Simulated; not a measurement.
Debugging a convergence test of the k-point mesh of MoPt₃, space group Pm-3m (the Python package of the program (0.2.0)).

Run as a notebook:

In [1]:
```python
import dft as az
from ase import Atoms
import matplotlib.pyplot as plt
```

In [2]:
```python
atoms = Atoms(
    ["Mo", "Pt", "Pt", "Pt"],
    scaled_positions=[
        (0.0, 0.0, 0.0),
        (0.5, 0.5, 0.0),
        (0.5, 0.0, 0.5),
        (0.0, 0.5, 0.5),
    ],
    cell=[
        (3.979521, 0.0, 0.0),
        (0.0, 3.979521, 0.0),
        (0.0, 0.0, 3.979521),
    ],
    pbc=True,
)
xtal = az.Crystal.from_ase(atoms)

[site.symbol for site in xtal.resolved().sites]
```
Out [2]:
```text
['Mo', 'Pt', 'Pt', 'Pt']
```

In [3]:
```python
calc = (
    xtal.calculation()
    .functional("lda")
    .occupations("gaussian", width=2.0)
    .basis(38 * az.Ry)
    .pseudopotentials("paw")
    .scf(max_iterations=80)
)
```

In [4]:
```python
rows = []
for value in [(2, 2, 2), (3, 3, 3), (4, 4, 4), (5, 5, 5), (6, 6, 6), (7, 7, 7)]:
    report = calc.kpoints(mesh=value).run(threads=1, backend="cpu").report
    rows.append((value, report["free_energy_ev"] / len(report["lattice"]["sites"]), report["n_iterations"], report["n_kpoints"]))
```

In [5]:
```python
print("        mesh   F/atom (eV)    iterations      k-points")
for row in rows:
    print(f"{str(row[0]):>12s}  {row[1]:12.5f}  {row[2]:12d}  {row[3]:12d}")
```
```text
        mesh   F/atom (eV)    iterations      k-points
   (2, 2, 2)  -10395.56103             6             4
   (3, 3, 3)  -10395.57242             6             4
   (4, 4, 4)  -10395.56701             6            10
   (5, 5, 5)  -10395.56696             6            10
   (6, 6, 6)  -10395.56705             6            20
   (7, 7, 7)  -10395.56707             6            20
```

In [6]:
```python
for row in rows[:-1]:
    shift = 1000 * (row[1] - rows[-1][1])
    print(f"{row[0]}: {shift:+.2f} meV/atom" + ("  (within 1 meV)" if abs(shift) < 1 else ""))
plt.figure(figsize=(4.5, 3))
plt.plot([str(row[0]) for row in rows], [1000 * (row[1] - rows[-1][1]) for row in rows], "o-")
plt.xlabel("mesh")
plt.ylabel("F - F(last) (meV/atom)")
plt.tight_layout()
plt.savefig("kconv.png", dpi=100)
```
```text
(2, 2, 2): +6.04 meV/atom
(3, 3, 3): -5.35 meV/atom
(4, 4, 4): +0.06 meV/atom  (within 1 meV)
(5, 5, 5): +0.12 meV/atom  (within 1 meV)
(6, 6, 6): +0.02 meV/atom  (within 1 meV)
```

No error stopped it. What is wrong with the input all the same?

The fault: the smearing width is far too large. The change:

```diff
--- before
+++ after
@@
     .functional("lda")
-    .occupations("gaussian", width=2.0)
+    .occupations("Marzari-Vanderbilt")
     .basis(38 * az.Ry)
```

Notebook, run cell by cell (the value of a cell's last expression is shown):

(earlier cells as before)

In [3]:
```python
calc = (
    xtal.calculation()
    .functional("lda")
    .occupations("Marzari-Vanderbilt")
    .basis(38 * az.Ry)
    .pseudopotentials("paw")
    .scf(max_iterations=80)
)
```

In [4]:
```python
rows = []
for value in [(2, 2, 2), (3, 3, 3), (4, 4, 4), (5, 5, 5), (6, 6, 6), (7, 7, 7)]:
    report = calc.kpoints(mesh=value).run(threads=1, backend="cpu").report
    rows.append((value, report["free_energy_ev"] / len(report["lattice"]["sites"]), report["n_iterations"], report["n_kpoints"]))
```

In [5]:
```python
print("        mesh   F/atom (eV)    iterations      k-points")
for row in rows:
    print(f"{str(row[0]):>12s}  {row[1]:12.5f}  {row[2]:12d}  {row[3]:12d}")
```
```text
        mesh   F/atom (eV)    iterations      k-points
   (2, 2, 2)  -10394.39067            10             4
   (3, 3, 3)  -10394.46520             8             4
   (4, 4, 4)  -10394.53965             6            10
   (5, 5, 5)  -10394.53462             7            10
   (6, 6, 6)  -10394.53073             7            20
   (7, 7, 7)  -10394.53576             7            20
```

In [6]:
```python
for row in rows[:-1]:
    shift = 1000 * (row[1] - rows[-1][1])
    print(f"{row[0]}: {shift:+.2f} meV/atom" + ("  (within 1 meV)" if abs(shift) < 1 else ""))
plt.figure(figsize=(4.5, 3))
plt.plot([str(row[0]) for row in rows], [1000 * (row[1] - rows[-1][1]) for row in rows], "o-")
plt.xlabel("mesh")
plt.ylabel("F - F(last) (meV/atom)")
plt.tight_layout()
plt.savefig("kconv.png", dpi=100)
```
```text
(2, 2, 2): +145.09 meV/atom
(3, 3, 3): +70.56 meV/atom
(4, 4, 4): -3.88 meV/atom
(5, 5, 5): +1.14 meV/atom
(6, 6, 6): +5.04 meV/atom
```

Spin-orbit coupling, which matters for elements this heavy, is left out. The structure comes from a database of computed cells and needn't be a stable or known phase. Shifts are counted from the finest mesh, which is itself no proven limit. Timing: 12 s on 1 thread of Arm Neoverse V1, with other jobs on the host, peak memory 0.46 GiB.

(Lines on the test bed's own set-up are left out of the output.)
